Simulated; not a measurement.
**Rh: one atom moved over a plane**

Aim: for Rh, map the energy of atom 1 (Rh) over a plane.

Computed with an electronic-structure code (DFT r2SCAN, scalar-relativistic, plane waves, PAW, unless a step's input says otherwise).

## Step 1: The structure to begin with

The structure is hexagonal, space group P6_3/mmc (No. 194). The conventional cell has a = 2.731 Å, b = 2.731 Å, c = 4.428 Å, α = 90.00°, β = 90.00°, γ = 120.00°. Rh (site symmetry -6m2) has 12 Rh at 2.72 to 2.73 Å as nearest neighbours.

Structure file:

```
Rh
1.0
     2.73098    0.00000    0.00000
    -1.36549    2.36510    0.00000
     0.00000    0.00000    4.42849
Rh
2
Direct
  0.66667 0.33333 0.75000
  0.33333 0.66667 0.25000
```

It goes back to an entry of the Materials Project, which need not be the stable form.

No relaxation comes first: the listed cell is the starting point.

## Step 2: Zero of energy

Reference values: F = -12830.4377 eV; pressure -9.64 GPa; largest force 0.000 eV/Å; gap on the mesh none (metal). It was computed beforehand with the settings of the runs below.

## Step 3: Setting up one atom moved over a plane

Atom 1 (Rh) is moved by p along (0.000, 1.000, 0.000) and q along (0.000, 0.000, 1.000) (Å), all else fixed; its images in the other cells move with it. Points alike by symmetry are run once.

## Step 4: At p = -0.300, q = -0.300

input.yaml

```yaml
crystal:
  lattice:
    - [2.7309790422, 0.0, 0.0]
    - [-1.3654895211, 2.3650972278, 0.0]
    - [0.0, 0.0, 4.428489]
  atoms:
    - { symbol: Rh, position: [0.6032443269, 0.2064886538, 0.6822568036] }
    - { symbol: Rh, position: [0.3333333333, 0.6666666667, 0.25] }
basis:
  ecutwfc: 500
kpoints:
  mp_grid: { grid: [18, 18, 12] }
hamiltonian:
  xc: r2scan
scf:
  occupations: { method: gaussian, width: 0.15 }
output:
  forces: true
  stress: true
  eigenvalues: true
  write_density: true
  write_potential: true
  elf: true
  volumetric_format: npy
```

Run with:

```bash
$ dft run input.yaml --threads 1 --pin off --max-ram 2560MiB --backend cpu --events-out ev --progress --plain --runs-dir out
```

The program printed, cut to the lines that bear on the results:

```text
Warning: RAYON_NUM_THREADS=1 ignored (pool sized by the plan → 1); use --threads N
[...]
Pseudopotentials: kind: paw
Pseudopotential: Rh, paw, valence charge 17, recommended cutoff 500 eV (meta_gga), Rh.paw
Functional definition: r2SCAN
[...]
Crystal: 2 atoms, lattice volume = 28.604 Å³
Basis set: ecut = 500 eV, 713 PW (Γ), exchange–correlation on 80×80×144 points (64 copies of the dense FFT grid, shifted against one another)
Bands: 21, of which v1, the nominal top of the filled ones, is band 17 counted from 1 (16 counted from 0)
Symmetry: 4 space group operations
Space group: C2/m (ITA 12), of the structure as read, at distance tolerance 3.1e-5 Å
k-points: 1037 of 3888
[...]
SCF iter   1: F=—  HF=-12829.752531 eV  |F-HF|=—  |Δ(HF+E_count)|=         —  Δρ=1.46e-2  dr2=1.62e-2  dr2_τ=2.40e-2  ethr=1.77e-3  ⟨swp⟩=5.5  Hψ=93059  notcnv=0
[...]
SCF iter   8: F=-12829.780651 eV  HF=-12829.780651 eV  |F-HF|=3.67e-8  |Δ(HF+E_count)|=   3.85e-7  Δρ=1.03e-5  dr2=1.54e-8  dr2_τ=2.10e-9  ethr=2.94e-10  ⟨swp⟩=9.8  Hψ=158986  notcnv=0
[...]
SCF converged after 8 iterations
Free energy (F): -12829.780651 eV
[...]
E sigma→0 (E₀):  -12829.760784 eV
Entropy (-TS):   -0.039735 eV (-19.867 meV/atom)
Fermi energy:    21.303012 eV
[...]
--- Forces (eV/Å), atoms counted from 1 ---
  atom   1  Rh     0.00000000     1.72489573     3.49532613
  atom   2  Rh     0.00000000    -1.72489573    -3.49532613
[...]
--- Stress (GPa, compression-positive) ---
       -4.218175       0.000000       0.000000
        0.000000      10.483368      15.410908
        0.000000      15.410925      15.198508
  P = ⅓ Tr σ = 7.1546 GPa (71.546 kbar)
--- Band table (eV; the first three rows and the last of 1037) ---
  k-point 0: bands = ["-59.9730", "-59.7582", "-27.6275", "-26.7652", "-26.6054", "-26.5758", "-26.5726", "-26.5187", "13.3134", "14.8238", "17.3404", "17.9998", "18.0393", "18.1558", "18.7410", "19.3418", "20.3237", "20.7924", "22.0580", "22.5655", "29.0918"]
[...]
```

Run time: 93 s. Hardware: 1 thread of Intel Xeon Platinum 8259CL at 2.50GHz (Skylake/Cascade Lake), shared host; peak memory 0.9 GiB.

The maps below are laid out on this run's own conventional cell (a, b, c = 4.730, 2.731, 4.428 Å).

Density in a lattice plane of the grid's cell (edges 4.73 and 4.43 Å, at 0.000 of the third edge), which holds Rh.

Ten even steps from '0' (0.13 e/Å³) to '9' (14.09 e/Å³):
```
000000000000000000000000
000000000000000000000000
000000000000122211000000
000000000001246542100000
000000000002479974200000
000000000002479974200000
000000000001357753100000
000000000000133331000000
000000000000001100000000
000000001000000000000000
000001223221000000000000
000002466642000000000000
000013699863100000000000
000013689963100000000000
000002466642000000000000
000000123221000000000000
000000000000000000000000
000000000000000000000000
```
Columns run along the first of these edges and rows up along the second, over one cell in 24 and 18 even steps from the bottom left corner. Atoms in the plane (fractional): Rh at (0.60, 0.68), Rh at (0.33, 0.25).

ELF in the same plane.

Ten even steps from '0' (0.13) to '9' (0.78):
```
111100001122211000000111
111111111111233320000011
111111111112467763100111
111111111125789987410111
222111111137999998631122
111111111136999999731111
111112221125799998521111
111112211113578875310111
011111111122334432101110
111111233332221111111110
110024677653211111111111
111146899986311222111111
111258999998511121111111
211258999998521111111222
211136899987411111111111
110013578764211111111111
110000234432111111111111
110000001111221100111111
```
Columns run along the first of these edges and rows up along the second, over one cell in 24 and 18 even steps from the bottom left corner. Atoms in the plane (fractional): Rh at (0.60, 0.68), Rh at (0.33, 0.25).

Both are smooth fields of the valence electrons: close to the nuclei they are not physical.

## Step 5: p = -0.300, q = 0.000

Changes to input.yaml since step 4:

```diff
@@ -6,3 +6,3 @@
   atoms:
-    - { symbol: Rh, position: [0.6032443269, 0.2064886538, 0.6822568036] }
+    - { symbol: Rh, position: [0.6032443269, 0.2064886538, 0.75] }
     - { symbol: Rh, position: [0.3333333333, 0.6666666667, 0.25] }
@@ -20,5 +20 @@
   eigenvalues: true
-  write_density: true
-  write_potential: true
-  elf: true
-  volumetric_format: npy
```

Run with:

```bash
$ dft run input.yaml --threads 1 --pin off --max-ram 2560MiB --backend cpu --events-out ev --progress --plain --runs-dir out
```

The program printed, cut to the lines that bear on the results:

```text
[...]
SCF converged after 7 iterations
Free energy (F): -12830.276185 eV
[...]
E sigma→0 (E₀):  -12830.253650 eV
Entropy (-TS):   -0.045069 eV (-22.535 meV/atom)
Fermi energy:    21.175312 eV
[...]
--- Forces (eV/Å), atoms counted from 1 ---
  atom   1  Rh     0.00000000     1.03725522     0.00000000
  atom   2  Rh     0.00000000    -1.03725522     0.00000000
[...]
--- Stress (GPa, compression-positive) ---
      -10.922236       0.000000       0.000000
        0.000000      -5.007513       0.000000
        0.000000       0.000000      -3.733865
  P = ⅓ Tr σ = -6.5545 GPa (-65.545 kbar)
--- Band table (eV; the first three rows and the last of 637) ---
  k-point 0: bands = ["-59.8926", "-59.7715", "-27.3454", "-26.7205", "-26.5902", "-26.5713", "-26.5712", "-26.5703", "13.2599", "15.1679", "17.7404", "18.2312", "18.4217", "18.5489", "18.8664", "19.0945", "20.0954", "20.5236", "21.7780", "22.1348", "29.9222"]
[...]
```

Run time: 39 s. Hardware: 1 thread of Intel Xeon Platinum 8259CL at 2.50GHz (Skylake/Cascade Lake), shared host; peak memory 0.73 GiB.

## Step 6: At p = 0.000, q = -0.300

Changes to input.yaml since step 5:

```diff
@@ -6,3 +6,3 @@
   atoms:
-    - { symbol: Rh, position: [0.6032443269, 0.2064886538, 0.75] }
+    - { symbol: Rh, position: [0.6666666667, 0.3333333333, 0.6822568036] }
     - { symbol: Rh, position: [0.3333333333, 0.6666666667, 0.25] }
```

Run with:

```bash
$ dft run input.yaml --threads 1 --pin off --max-ram 2560MiB --backend cpu --events-out ev --progress --plain --runs-dir out
```

The program printed, cut to the lines that bear on the results:

```text
[...]
SCF converged after 8 iterations
Free energy (F): -12830.034614 eV
[...]
E sigma→0 (E₀):  -12830.018008 eV
Entropy (-TS):   -0.033212 eV (-16.606 meV/atom)
Fermi energy:    21.289788 eV
[...]
--- Forces (eV/Å), atoms counted from 1 ---
  atom   1  Rh     0.00000000     0.00000000     2.86585522
  atom   2  Rh     0.00000000    -0.00000000    -2.86585522
[...]
--- Stress (GPa, compression-positive) ---
        0.754828       0.000000       0.000000
        0.000000       0.754828      -0.000000
        0.000000      -0.000000       7.237706
  P = ⅓ Tr σ = 2.9158 GPa (29.158 kbar)
--- Band table (eV; the first three rows and the last of 394) ---
  k-point 0: bands = ["-59.9731", "-59.7894", "-27.4741", "-26.7525", "-26.7525", "-26.5870", "-26.5779", "-26.5779", "13.2873", "14.7999", "17.9272", "17.9272", "18.1015", "18.1015", "18.2709", "19.6680", "19.6680", "21.5849", "21.5849", "22.5339", "29.0005"]
[...]
```

Run time: 25 s. Hardware: 1 thread of Intel Xeon Platinum 8259CL at 2.50GHz (Skylake/Cascade Lake), shared host; peak memory 0.58 GiB.

## Step 7: Point p = 0.300, q = -0.300

Changes to input.yaml since step 6:

```diff
@@ -6,3 +6,3 @@
   atoms:
-    - { symbol: Rh, position: [0.6666666667, 0.3333333333, 0.6822568036] }
+    - { symbol: Rh, position: [0.7300890064, 0.4601780129, 0.6822568036] }
     - { symbol: Rh, position: [0.3333333333, 0.6666666667, 0.25] }
```

Run with:

```bash
$ dft run input.yaml --threads 1 --pin off --max-ram 2560MiB --backend cpu --events-out ev --progress --plain --runs-dir out
```

The program printed, cut to the lines that bear on the results:

```text
[...]
SCF converged after 8 iterations
Free energy (F): -12829.831700 eV
[...]
E sigma→0 (E₀):  -12829.812329 eV
Entropy (-TS):   -0.038742 eV (-19.371 meV/atom)
Fermi energy:    21.247833 eV
[...]
--- Forces (eV/Å), atoms counted from 1 ---
  atom   1  Rh     0.00000000    -1.18782693     3.39553852
  atom   2  Rh     0.00000000     1.18782693    -3.39553852
[...]
--- Stress (GPa, compression-positive) ---
        5.685099       0.000000       0.000000
        0.000000      -2.970556      -9.056611
        0.000000      -9.056619      15.154700
  P = ⅓ Tr σ = 5.9564 GPa (59.564 kbar)
--- Band table (eV; the first three rows and the last of 1037) ---
  k-point 0: bands = ["-59.9575", "-59.7563", "-27.5165", "-26.8588", "-26.5754", "-26.5624", "-26.5569", "-26.5386", "13.3081", "14.7685", "17.5018", "17.8402", "17.9222", "18.2328", "18.8615", "19.3398", "20.3352", "20.7119", "22.2963", "22.5726", "29.0732"]
[...]
```

Run time: 70 s. Hardware: 1 thread of Intel Xeon Platinum 8259CL at 2.50GHz (Skylake/Cascade Lake), shared host; peak memory 0.92 GiB.

## Step 8: Point p = 0.300, q = 0.000

Changes to input.yaml since step 7:

```diff
@@ -6,3 +6,3 @@
   atoms:
-    - { symbol: Rh, position: [0.7300890064, 0.4601780129, 0.6822568036] }
+    - { symbol: Rh, position: [0.7300890064, 0.4601780129, 0.75] }
     - { symbol: Rh, position: [0.3333333333, 0.6666666667, 0.25] }
```

Run with:

```bash
$ dft run input.yaml --threads 1 --pin off --max-ram 2560MiB --backend cpu --events-out ev --progress --plain --runs-dir out
```

The program printed, cut to the lines that bear on the results:

```text
Warning: RAYON_NUM_THREADS=1 ignored (pool sized by the plan → 1); use --threads N
[...]
[... 3 set-up lines as earlier in the session ...]
[...]
Crystal: 2 atoms, lattice volume = 28.604 Å³
Basis set: ecut = 500 eV, 713 PW (Γ), exchange–correlation on 80×80×144 points (64 copies of the dense FFT grid, shifted against one another)
Bands: 21, of which v1, the nominal top of the filled ones, is band 17 counted from 1 (16 counted from 0)
Symmetry: 8 space group operations
Space group: Cmcm (ITA 63), of the structure as read, at distance tolerance 3.1e-5 Å
k-points: 637 of 3888
[...]
SCF iter   1: F=—  HF=-12830.286638 eV  |F-HF|=—  |Δ(HF+E_count)|=         —  Δρ=1.01e-2  dr2=8.31e-3  dr2_τ=1.43e-2  ethr=1.77e-3  ⟨swp⟩=4.9  Hψ=53026  notcnv=0
[...]
SCF iter   7: F=-12830.309193 eV  HF=-12830.309193 eV  |F-HF|=2.54e-8  |Δ(HF+E_count)|=   7.61e-8  Δρ=7.99e-6  dr2=1.25e-8  dr2_τ=7.96e-10  ethr=2.94e-10  ⟨swp⟩=5.0  Hψ=52219  notcnv=0
[...]
SCF converged after 7 iterations
Free energy (F): -12830.309193 eV
[...]
E sigma→0 (E₀):  -12830.288906 eV
Entropy (-TS):   -0.040575 eV (-20.288 meV/atom)
Fermi energy:    21.125325 eV
[...]
--- Forces (eV/Å), atoms counted from 1 ---
  atom   1  Rh     0.00000000    -0.74891445     0.00000000
  atom   2  Rh     0.00000000     0.74891445     0.00000000
[...]
--- Stress (GPa, compression-positive) ---
       -7.992949       0.000000       0.000000
        0.000000      -9.976067       0.000000
        0.000000       0.000000      -4.357022
  P = ⅓ Tr σ = -7.4420 GPa (-74.420 kbar)
--- Band table (eV; the first three rows and the last of 637) ---
  k-point 0: bands = ["-59.8811", "-59.7660", "-27.2943", "-26.7546", "-26.5883", "-26.5693", "-26.5556", "-26.5539", "13.2565", "15.1120", "17.6939", "18.1029", "18.5289", "18.6971", "18.8850", "18.9511", "20.1937", "20.5207", "21.9900", "22.1407", "29.9172"]
[...]
```

It took 39 s on 1 thread of Intel Xeon Platinum 8259CL at 2.50GHz (Skylake/Cascade Lake), shared host; peak memory 0.73 GiB.

## Step 9: Point p = -0.300, q = -0.150

Changes to input.yaml since step 8:

```diff
@@ -6,3 +6,3 @@
   atoms:
-    - { symbol: Rh, position: [0.7300890064, 0.4601780129, 0.75] }
+    - { symbol: Rh, position: [0.6032443269, 0.2064886538, 0.7161284018] }
     - { symbol: Rh, position: [0.3333333333, 0.6666666667, 0.25] }
```

Run with:

```bash
$ dft run input.yaml --threads 1 --pin off --max-ram 2560MiB --backend cpu --events-out ev --progress --plain --runs-dir out
```

The program printed, cut to the lines that bear on the results:

```text
Warning: RAYON_NUM_THREADS=1 ignored (pool sized by the plan → 1); use --threads N
[...]
[... 3 set-up lines as earlier in the session ...]
[...]
Crystal: 2 atoms, lattice volume = 28.604 Å³
Basis set: ecut = 500 eV, 713 PW (Γ), exchange–correlation on 80×80×144 points (64 copies of the dense FFT grid, shifted against one another)
Bands: 21, of which v1, the nominal top of the filled ones, is band 17 counted from 1 (16 counted from 0)
[... 2 set-up lines as earlier in the session ...]
k-points: 1037 of 3888
[...]
SCF iter   1: F=—  HF=-12830.133179 eV  |F-HF|=—  |Δ(HF+E_count)|=         —  Δρ=1.20e-2  dr2=1.12e-2  dr2_τ=1.61e-2  ethr=1.77e-3  ⟨swp⟩=5.2  Hψ=88641  notcnv=0
[...]
SCF iter   8: F=-12830.156369 eV  HF=-12830.156369 eV  |F-HF|=2.45e-8  |Δ(HF+E_count)|=   1.19e-7  Δρ=7.32e-6  dr2=9.21e-9  dr2_τ=5.35e-10  ethr=2.94e-10  ⟨swp⟩=5.0  Hψ=84747  notcnv=0
[...]
SCF converged after 8 iterations
Free energy (F): -12830.156369 eV
[...]
E sigma→0 (E₀):  -12830.134100 eV
Entropy (-TS):   -0.044540 eV (-22.270 meV/atom)
Fermi energy:    21.213595 eV
[...]
--- Forces (eV/Å), atoms counted from 1 ---
  atom   1  Rh     0.00000000     1.19857206     1.61133502
  atom   2  Rh     0.00000000    -1.19857206    -1.61133502
[...]
--- Stress (GPa, compression-positive) ---
       -9.189237       0.000000       0.000000
        0.000000      -1.498173       6.678203
        0.000000       6.678214       1.186879
  P = ⅓ Tr σ = -3.1668 GPa (-31.668 kbar)
--- Band table (eV; the first three rows and the last of 1037) ---
  k-point 0: bands = ["-59.9124", "-59.7694", "-27.4185", "-26.7310", "-26.5917", "-26.5724", "-26.5702", "-26.5613", "13.2731", "15.0816", "17.6514", "18.1856", "18.3147", "18.4502", "18.7943", "19.1824", "20.1526", "20.5929", "21.8444", "22.2383", "29.6898"]
[...]
```

Wall time 75 s (1 thread of Intel Xeon Platinum 8259CL at 2.50GHz (Skylake/Cascade Lake), shared host); peak memory 0.92 GiB.

## Step 10: p = -0.150, q = -0.300

Changes to input.yaml since step 9:

```diff
@@ -6,3 +6,3 @@
   atoms:
-    - { symbol: Rh, position: [0.6032443269, 0.2064886538, 0.7161284018] }
+    - { symbol: Rh, position: [0.6349554968, 0.2699109936, 0.6822568036] }
     - { symbol: Rh, position: [0.3333333333, 0.6666666667, 0.25] }
```

Run with:

```bash
$ dft run input.yaml --threads 1 --pin off --max-ram 2560MiB --backend cpu --events-out ev --progress --plain --runs-dir out
```

The program printed, cut to the lines that bear on the results:

```text
Warning: RAYON_NUM_THREADS=1 ignored (pool sized by the plan → 1); use --threads N
[...]
[... 3 set-up lines as earlier in the session ...]
[...]
Crystal: 2 atoms, lattice volume = 28.604 Å³
Basis set: ecut = 500 eV, 713 PW (Γ), exchange–correlation on 80×80×144 points (64 copies of the dense FFT grid, shifted against one another)
Bands: 21, of which v1, the nominal top of the filled ones, is band 17 counted from 1 (16 counted from 0)
[... 2 set-up lines as earlier in the session ...]
k-points: 1037 of 3888
[...]
SCF iter   1: F=—  HF=-12829.942515 eV  |F-HF|=—  |Δ(HF+E_count)|=         —  Δρ=1.26e-2  dr2=1.06e-2  dr2_τ=2.21e-2  ethr=1.77e-3  ⟨swp⟩=5.4  Hψ=91747  notcnv=0
[...]
SCF iter   8: F=-12829.972699 eV  HF=-12829.972699 eV  |F-HF|=3.40e-8  |Δ(HF+E_count)|=   5.07e-7  Δρ=9.66e-6  dr2=1.14e-8  dr2_τ=1.38e-9  ethr=2.94e-10  ⟨swp⟩=6.0  Hψ=95436  notcnv=0
[...]
SCF converged after 8 iterations
Free energy (F): -12829.972699 eV
[...]
E sigma→0 (E₀):  -12829.955094 eV
Entropy (-TS):   -0.035210 eV (-17.605 meV/atom)
Fermi energy:    21.294182 eV
[...]
--- Forces (eV/Å), atoms counted from 1 ---
  atom   1  Rh     0.00000000     0.83562162     3.00226549
  atom   2  Rh     0.00000000    -0.83562162    -3.00226549
[...]
--- Stress (GPa, compression-positive) ---
       -2.368624       0.000000       0.000000
        0.000000       5.220208       7.660734
        0.000000       7.660734       8.964615
  P = ⅓ Tr σ = 3.9387 GPa (39.387 kbar)
--- Band table (eV; the first three rows and the last of 1037) ---
  k-point 0: bands = ["-59.9716", "-59.7810", "-27.5080", "-26.7855", "-26.6863", "-26.5865", "-26.5827", "-26.5526", "13.2939", "14.8012", "17.7659", "17.9370", "17.9708", "18.1378", "18.5121", "19.4578", "19.9658", "21.1874", "21.9128", "22.5417", "29.0220"]
[...]
```

Wall time 74 s (1 thread of Intel Xeon Platinum 8259CL at 2.50GHz (Skylake/Cascade Lake), shared host); peak memory 0.93 GiB.

## Step 11: Point p = -0.150, q = 0.000

Changes to input.yaml since step 10:

```diff
@@ -6,3 +6,3 @@
   atoms:
-    - { symbol: Rh, position: [0.6349554968, 0.2699109936, 0.6822568036] }
+    - { symbol: Rh, position: [0.6349554968, 0.2699109936, 0.75] }
     - { symbol: Rh, position: [0.3333333333, 0.6666666667, 0.25] }
```

Run with:

```bash
$ dft run input.yaml --threads 1 --pin off --max-ram 2560MiB --backend cpu --events-out ev --progress --plain --runs-dir out
```

The program printed, cut to the lines that bear on the results:

```text
Warning: RAYON_NUM_THREADS=1 ignored (pool sized by the plan → 1); use --threads N
[...]
[... 3 set-up lines as earlier in the session ...]
[...]
Crystal: 2 atoms, lattice volume = 28.604 Å³
Basis set: ecut = 500 eV, 713 PW (Γ), exchange–correlation on 80×80×144 points (64 copies of the dense FFT grid, shifted against one another)
Bands: 21, of which v1, the nominal top of the filled ones, is band 17 counted from 1 (16 counted from 0)
[... 2 set-up lines as earlier in the session ...]
k-points: 637 of 3888
[...]
SCF iter   1: F=—  HF=-12830.374505 eV  |F-HF|=—  |Δ(HF+E_count)|=         —  Δρ=1.10e-2  dr2=8.75e-3  dr2_τ=1.17e-2  ethr=1.77e-3  ⟨swp⟩=4.9  Hψ=52820  notcnv=0
[...]
SCF iter   7: F=-12830.396384 eV  HF=-12830.396384 eV  |F-HF|=4.70e-8  |Δ(HF+E_count)|=   9.25e-8  Δρ=1.03e-5  dr2=2.34e-8  dr2_τ=9.18e-10  ethr=2.94e-10  ⟨swp⟩=5.0  Hψ=52927  notcnv=0
[...]
SCF converged after 7 iterations
Free energy (F): -12830.396384 eV
[...]
E sigma→0 (E₀):  -12830.375998 eV
Entropy (-TS):   -0.040772 eV (-20.386 meV/atom)
Fermi energy:    21.184202 eV
[...]
--- Forces (eV/Å), atoms counted from 1 ---
  atom   1  Rh     0.00000000     0.54598553     0.00000000
  atom   2  Rh     0.00000000    -0.54598553     0.00000000
[...]
--- Stress (GPa, compression-positive) ---
      -10.233580       0.000000       0.000000
        0.000000      -7.240657       0.000000
        0.000000       0.000000      -9.135336
  P = ⅓ Tr σ = -8.8699 GPa (-88.699 kbar)
--- Band table (eV; the first three rows and the last of 637) ---
  k-point 0: bands = ["-59.8992", "-59.7891", "-27.3031", "-26.7125", "-26.6446", "-26.5940", "-26.5850", "-26.5813", "13.2429", "15.1196", "18.0103", "18.1960", "18.3220", "18.6331", "18.9175", "19.0281", "19.6997", "20.9290", "21.6356", "22.1093", "29.8643"]
[...]
```

It took 42 s on 1 thread of Intel Xeon Platinum 8259CL at 2.50GHz (Skylake/Cascade Lake), shared host; peak memory 0.72 GiB.

## Step 12: Point p = 0.000, q = -0.150

Changes to input.yaml since step 11:

```diff
@@ -6,3 +6,3 @@
   atoms:
-    - { symbol: Rh, position: [0.6349554968, 0.2699109936, 0.75] }
+    - { symbol: Rh, position: [0.6666666667, 0.3333333333, 0.7161284018] }
     - { symbol: Rh, position: [0.3333333333, 0.6666666667, 0.25] }
```

Run with:

```bash
$ dft run input.yaml --threads 1 --pin off --max-ram 2560MiB --backend cpu --events-out ev --progress --plain --runs-dir out
```

The program printed, cut to the lines that bear on the results:

```text
[...]
SCF converged after 8 iterations
Free energy (F): -12830.340250 eV
[...]
E sigma→0 (E₀):  -12830.321423 eV
Entropy (-TS):   -0.037653 eV (-18.827 meV/atom)
Fermi energy:    21.222049 eV
[...]
--- Forces (eV/Å), atoms counted from 1 ---
  atom   1  Rh     0.00000000     0.00000000     1.31461490
  atom   2  Rh     0.00000000    -0.00000000    -1.31461490
[...]
--- Stress (GPa, compression-positive) ---
       -6.739783       0.000000       0.000000
        0.000000      -6.739783      -0.000000
        0.000000      -0.000000      -6.121812
  P = ⅓ Tr σ = -6.5338 GPa (-65.338 kbar)
--- Band table (eV; the first three rows and the last of 394) ---
  k-point 0: bands = ["-59.9195", "-59.7945", "-27.3368", "-26.7023", "-26.7023", "-26.5974", "-26.5862", "-26.5862", "13.2494", "15.0318", "18.1589", "18.1589", "18.1759", "18.5421", "18.5421", "19.4434", "19.4434", "21.3840", "21.3840", "22.2058", "29.6095"]
[...]
```

It took 28 s on 1 thread of Intel Xeon Platinum 8259CL at 2.50GHz (Skylake/Cascade Lake), shared host; peak memory 0.6 GiB.

[end of part 1 of 2]
